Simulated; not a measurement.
**C2H4AlN: single points with varied inputs**

How do the results and run time of C2H4AlN respond when the settings are drawn wide?

Computed with an electronic-structure code, Gaussian basis. Level: the settings change from run to run.

1 further run of the same task is left out (it didn't finish).

## (1) The relaxed structure

The structure was relaxed beforehand with PBE0-D4 in a triple-zeta def2 set.

SMILES `C#[C][AlH][NH2]`, 8 atoms, charge 0, spin multiplicity 1.

Atoms are counted from 1 here; the program's logs count them from 0.

Bond lengths: C1–C2 1.210 Å, C1–H5 1.067 Å, C2–Al3 1.908 Å, Al3–N4 1.761 Å, Al3–H6 1.576 Å, N4–H7 1.007 Å, N4–H8 1.007 Å. Angles: C2–C1–H5 180.0°, C1–C2–Al3 178.8°, C2–Al3–N4 117.4°, C2–Al3–H6 122.6°, N4–Al3–H6 120.0°, Al3–N4–H7 124.6°, Al3–N4–H8 124.9°, H7–N4–H8 110.5°.

## (2) SPW92/aug-cc-pVDZ

in.yaml

```yaml
crystal:
  periodic: [false, false, false]
  atoms:
    - {symbol: C, position_ang: [1.086520, 1.958167, -1.131732]}
    - {symbol: C, position_ang: [0.551279, 1.162973, -0.392639]}
    - {symbol: Al, position_ang: [-0.292767, -0.063630, 0.799900]}
    - {symbol: N, position_ang: [-0.635574, -1.680102, 0.191089]}
    - {symbol: H, position_ang: [1.558191, 2.658593, -1.783391]}
    - {symbol: H, position_ang: [-0.681870, 0.320361, 2.277869]}
    - {symbol: H, position_ang: [-0.417713, -1.999818, -0.738763]}
    - {symbol: H, position_ang: [-1.075966, -2.413644, 0.721870]}
basis:
  gaussian: {orbitals: aug-cc-pVDZ}
hamiltonian: {xc: {name: SPW92}}
output: {forces: true}
```

Command:

```bash
> dft run in.yaml --threads 2 --pin off --events-out ev --progress --plain --max-ram 4352MiB
```

The log of the run, shortened:

```text
Functional definition: SPW92
  name "SPW92"
  cite "Dirac, Proc. Camb. Phil. Soc. 26, 376 (1930) doi:10.1017/S0305004100016108"
  cite "Slater, Phys. Rev. 81, 385 (1951) doi:10.1103/PhysRev.81.385"
  cite "Perdew & Wang, Phys. Rev. B 45, 13244 (1992) doi:10.1103/PhysRevB.45.13244"
[...]
1266 factors; their error is unknown
[...]
mean field -10164.26504475 eV, -373.5298508083 hartree, gradient 1.7e-5 eV, S^2 0.000000; 0 other end points of the search recorded, 0 dependent functions left out
[...]
reference -10164.26511439 eV, -373.5298533674 hartree; 18, 18 occupied and 114, 114 virtual orbitals, 1266 factors
Total energy: -10164.26511439 eV, -373.5298533674 hartree
Atom 0 at     1.086520     1.958167    -1.131732 Å, force     0.567378     0.858293    -0.768564 eV/Å
Atom 1 at     0.551279     1.162973    -0.392639 Å, force    -0.828816    -1.277035     1.099944 eV/Å
Atom 2 at    -0.292767    -0.063630     0.799900 Å, force     0.144544     0.483551     0.063183 eV/Å
Atom 3 at    -0.635574    -1.680102     0.191089 Å, force     0.029840     0.154218     0.066171 eV/Å
Atom 4 at     1.558191     2.658593    -1.783391 Å, force     0.286213     0.424837    -0.395598 eV/Å
Atom 5 at    -0.681870     0.320361     2.277869 Å, force    -0.061914     0.020227     0.195162 eV/Å
Atom 6 at    -0.417713    -1.999818    -0.738763 Å, force     0.169119    -0.184660    -0.659731 eV/Å
Atom 7 at    -1.075966    -2.413644     0.721870 Å, force    -0.306365    -0.479432     0.399433 eV/Å
Dipole moment:    -0.018193    -0.190544    -0.134711 e Å
```

Run time: 1.6 s. Hardware: 2 threads of Arm Neoverse V1, shared host.

Largest force 1.878 eV/Å, dipole 1.12 D.

## (3) CCSD/6-31G*

Set apart from the defaults: multiplicity 3, high accuracy.

in.yaml, as its differences from that of step 2:

```diff
@@ -12,4 +12,6 @@
 basis:
-  gaussian: {orbitals: aug-cc-pVDZ}
-hamiltonian: {xc: {name: SPW92}}
-output: {forces: true}
+  gaussian: {orbitals: "6-31G*"}
+magnetization: {spin_polarized: true, initial_magnetization: 2}
+hamiltonian: {xc: {name: HF}}
+correlation: {method: ccsd}
+accuracy: high
```

Launched as before.

The log of the run, shortened:

```text
Functional definition: HF
  name "HF"
  cite "Fock, Z. Phys. 61, 126 (1930) doi:10.1007/BF01340294"
  parent pbe
[...]
1529 factors; integrals over basis functions are off by at most 3.6e-9 eV
[...]
mean field -10183.72515708 eV, -374.2449967457 hartree, gradient 2.8e-8 eV, S^2 2.018822; 17 other end points of the search recorded, 0 dependent functions left out
determinant -10183.72515708 eV, -374.2449967457 hartree, with singles and doubles -10196.11643981 eV, -374.7003679870 hartree
determinant -10183.40389312 eV, -374.2331905131 hartree, with singles and doubles -10195.73053443 eV, -374.6861862260 hartree
determinant -10183.28238202 eV, -374.2287250626 hartree, with singles and doubles -10195.87559279 eV, -374.6915170224 hartree
determinant -10183.11622931 eV, -374.2226190632 hartree, with singles and doubles -10195.51135175 eV, -374.6781314109 hartree
[...]
determinant -10183.72515708 eV, -374.2449967457 hartree, with singles and doubles -10196.13958699 eV, -374.7012186304 hartree
determinant -10183.40389312 eV, -374.2331905131 hartree, with singles and doubles -10195.76399381 eV, -374.6874158353 hartree
determinant -10183.28238202 eV, -374.2287250626 hartree, with singles and doubles -10195.88337235 eV, -374.6918029158 hartree
determinant -10182.41170621 eV, -374.1967283165 hartree, with singles and doubles -10195.89075514 eV, -374.6920742285 hartree
8 core orbitals not correlated: weight in the atoms' cores, before any rotation towards them, 1.000 or more for the frozen orbitals, at most 0.000 for the correlated occupied ones
reference -10183.72515708 eV, -374.2449967457 hartree; 11, 9 occupied and 53, 55 virtual orbitals, 1529 factors
second order -11.13788520 eV of doubles, -0.00000000 eV of singles
cycle   1  -12.41443146 eV  change   -1.5e-6 eV  update   1.8e-6
[...]
cycle  17  -12.41443279 eV  change   3.6e-10 eV  update   2.2e-9
Total energy: -10196.13958987 eV, -374.7012187360 hartree
```

Wall time 72 s (2 threads of Arm Neoverse V1, shared host); peak memory 0.54 GiB.

⟨S²⟩ 2.019, T1 0.022.

## (4) PBE/cc-pVTZ

Set apart from the defaults: atoms shaken by 0.15 Å, density fitting with def2-universal-jkfit.

in.yaml

```yaml
crystal:
  periodic: [false, false, false]
  atoms:
    - {symbol: C, position_ang: [1.064543, 1.721552, -0.789520]}
    - {symbol: C, position_ang: [0.265817, 0.938803, -0.268890]}
    - {symbol: Al, position_ang: [-0.225205, 0.165829, 0.857249]}
    - {symbol: N, position_ang: [-0.828930, -1.781791, -0.026335]}
    - {symbol: H, position_ang: [1.491976, 2.972916, -2.003039]}
    - {symbol: H, position_ang: [-0.633679, 0.201794, 2.243550]}
    - {symbol: H, position_ang: [-0.472830, -2.074393, -0.621805]}
    - {symbol: H, position_ang: [-0.956606, -2.220630, 0.796536]}
basis:
  gaussian: {orbitals: cc-pVTZ, fitting: {mean_field: def2-universal-jkfit}}
hamiltonian: {xc: {name: PBE}}
output: {forces: true}
```

The command is unchanged.

The log of the run, shortened:

```text
Functional definition: PBE
  name "PBE"
  cite "Perdew, Burke & Ernzerhof, Phys. Rev. Lett. 77, 3865 (1996) doi:10.1103/PhysRevLett.77.3865"
  parent pbe
[...]
427 factors; integrals over basis functions are off by at most 1.3e0 eV
[...]
mean field -10206.95108738 eV, -375.0985339413 hartree, gradient 6.0e-5 eV, S^2 0.000000; 1 other end points of the search recorded, 0 dependent functions left out
[...]
reference -10206.95113307 eV, -375.0985356205 hartree; 18, 18 occupied and 162, 162 virtual orbitals, 427 factors
Total energy: -10206.95113307 eV, -375.0985356205 hartree
Atom 0 at     1.064543     1.721552    -0.789520 Å, force     0.930463     3.478966    -3.637401 eV/Å
Atom 1 at     0.265817     0.938803    -0.268890 Å, force     7.767256    12.235604   -16.178639 eV/Å
Atom 2 at    -0.225205     0.165829     0.857249 Å, force    -7.926105   -15.042335    12.558343 eV/Å
Atom 3 at    -0.828930    -1.781791    -0.026335 Å, force   -12.208567    16.384520    21.252046 eV/Å
Atom 4 at     1.491976     2.972916    -2.003039 Å, force    -0.853604    -3.097745     3.039461 eV/Å
Atom 5 at    -0.633679     0.201794     2.243550 Å, force    -0.587639     0.233993     2.422463 eV/Å
Atom 6 at    -0.472830    -2.074393    -0.621805 Å, force    13.483223   -11.407626   -22.252211 eV/Å
Atom 7 at    -0.956606    -2.220630     0.796536 Å, force    -0.605028    -2.785376     2.795938 eV/Å
Dipole moment:     0.339049     0.433162    -0.043379 e Å
```

It took 2.4 s on 2 threads of Arm Neoverse V1, shared host.

Largest force 29.481 eV/Å, dipole 2.65 D.

## (5) rPW86-PBE/ANO-RCC-VTZP

in.yaml

```yaml
crystal:
  periodic: [false, false, false]
  atoms:
    - {symbol: C, position_ang: [1.086520, 1.958167, -1.131732]}
    - {symbol: C, position_ang: [0.551279, 1.162973, -0.392639]}
    - {symbol: Al, position_ang: [-0.292767, -0.063630, 0.799900]}
    - {symbol: N, position_ang: [-0.635574, -1.680102, 0.191089]}
    - {symbol: H, position_ang: [1.558191, 2.658593, -1.783391]}
    - {symbol: H, position_ang: [-0.681870, 0.320361, 2.277869]}
    - {symbol: H, position_ang: [-0.417713, -1.999818, -0.738763]}
    - {symbol: H, position_ang: [-1.075966, -2.413644, 0.721870]}
basis:
  gaussian: {orbitals: ANO-RCC-VTZP}
hamiltonian: {xc: {name: rPW86-PBE}}
```

The command is unchanged.

The log of the run:

```text
Functional definition: rPW86-PBE
  name "rPW86-PBE"
  cite "Murray, Lee & Langreth, J. Chem. Theory Comput. 5, 2754 (2009) doi:10.1021/ct900365q"
  cite "Perdew, Burke & Ernzerhof, Phys. Rev. Lett. 77, 3865 (1996) doi:10.1103/PhysRevLett.77.3865"
  parent pbe
  exchange = rpw86_x
  correlation = pbe_c
1242 factors; their error is unknown
mean field evaluation 1: about -10238.0915 eV, gradient 9.5e1 eV
mean field evaluation 2: about -10179.5572 eV, gradient 1.6e2 eV
mean field evaluation 4: about -10255.8086 eV, gradient 1.9e1 eV
mean field evaluation 8: about -10256.7226 eV, gradient 1.3e-1 eV
mean field evaluation 16: about -10256.6909 eV, gradient 2.4e-4 eV
mean field -10256.69088715 eV, -376.9264378681 hartree, gradient 4.4e-5 eV, S^2 0.000000; 0 other end points of the search recorded, 0 dependent functions left out
reference -10256.69102745 eV, -376.9264430240 hartree; 18, 18 occupied and 162, 162 virtual orbitals, 1242 factors
Total energy: -10256.69102745 eV, -376.9264430240 hartree
Relativity: scalar
```

Run time: 10 s. Hardware: 2 threads of Arm Neoverse V1, shared host; peak memory 0.28 GiB.

## (6) PBE-QIDH/cc-pVDZ

in.yaml, as its differences from that of step 5:

```diff
@@ -12,3 +12,4 @@
 basis:
-  gaussian: {orbitals: ANO-RCC-VTZP}
-hamiltonian: {xc: {name: rPW86-PBE}}
+  gaussian: {orbitals: cc-pVDZ}
+hamiltonian: {xc: {name: PBE-QIDH}}
+output: {forces: true}
```

The command is unchanged.

The log of the run, shortened:

```text
Functional definition: PBE-QIDH
  name "PBE-QIDH"
  cite "Brémond, Sancho-García, Pérez-Jiménez & Adamo, J. Chem. Phys. 141, 031101 (2014) doi:10.1063/1.4890314"
  cite "Perdew, Burke & Ernzerhof, Phys. Rev. Lett. 77, 3865 (1996) doi:10.1103/PhysRevLett.77.3865"
[...]
755 factors; integrals over basis functions are off by at most 1.2e-3 eV
[...]
mean field -10208.81153793 eV, -375.1669042378 hartree, gradient 1.2e-6 eV, S^2 0.000000; 0 other end points of the search recorded, 0 dependent functions left out
8 core orbitals not correlated: weight in the atoms' cores, before any rotation towards them, 1.000 or more for the frozen orbitals, at most 0.000 for the correlated occupied ones
reference -10208.81155029 eV, -375.1669046923 hartree; 10, 10 occupied and 62, 62 virtual orbitals, 755 factors
second order -15.06831708 eV of doubles, -0.00000000 eV of singles
[...]
Total energy: -10213.83432265 eV, -375.3514881720 hartree
Atom 0 at     1.086520     1.958167    -1.131732 Å, force     0.616697     0.918941    -0.849016 eV/Å
Atom 1 at     0.551279     1.162973    -0.392639 Å, force    -0.603426    -0.889874     0.839811 eV/Å
Atom 2 at    -0.292767    -0.063630     0.799900 Å, force    -0.014998     0.227592     0.265059 eV/Å
Atom 3 at    -0.635574    -1.680102     0.191089 Å, force    -0.041679    -0.163895    -0.042155 eV/Å
Atom 4 at     1.558191     2.658593    -1.783391 Å, force     0.100450     0.147387    -0.140510 eV/Å
Atom 5 at    -0.681870     0.320361     2.277869 Å, force    -0.005672     0.005930     0.021805 eV/Å
Atom 6 at    -0.417713    -1.999818    -0.738763 Å, force     0.027135    -0.088920    -0.163827 eV/Å
Atom 7 at    -1.075966    -2.413644     0.721870 Å, force    -0.078507    -0.157161     0.068832 eV/Å
Dipole moment:    -0.017031    -0.206787    -0.153888 e Å
```

Wall time 3.8 s (2 threads of Arm Neoverse V1, shared host).

Largest force 1.395 eV/Å, dipole 1.24 D.

[end of part 1 of 2]
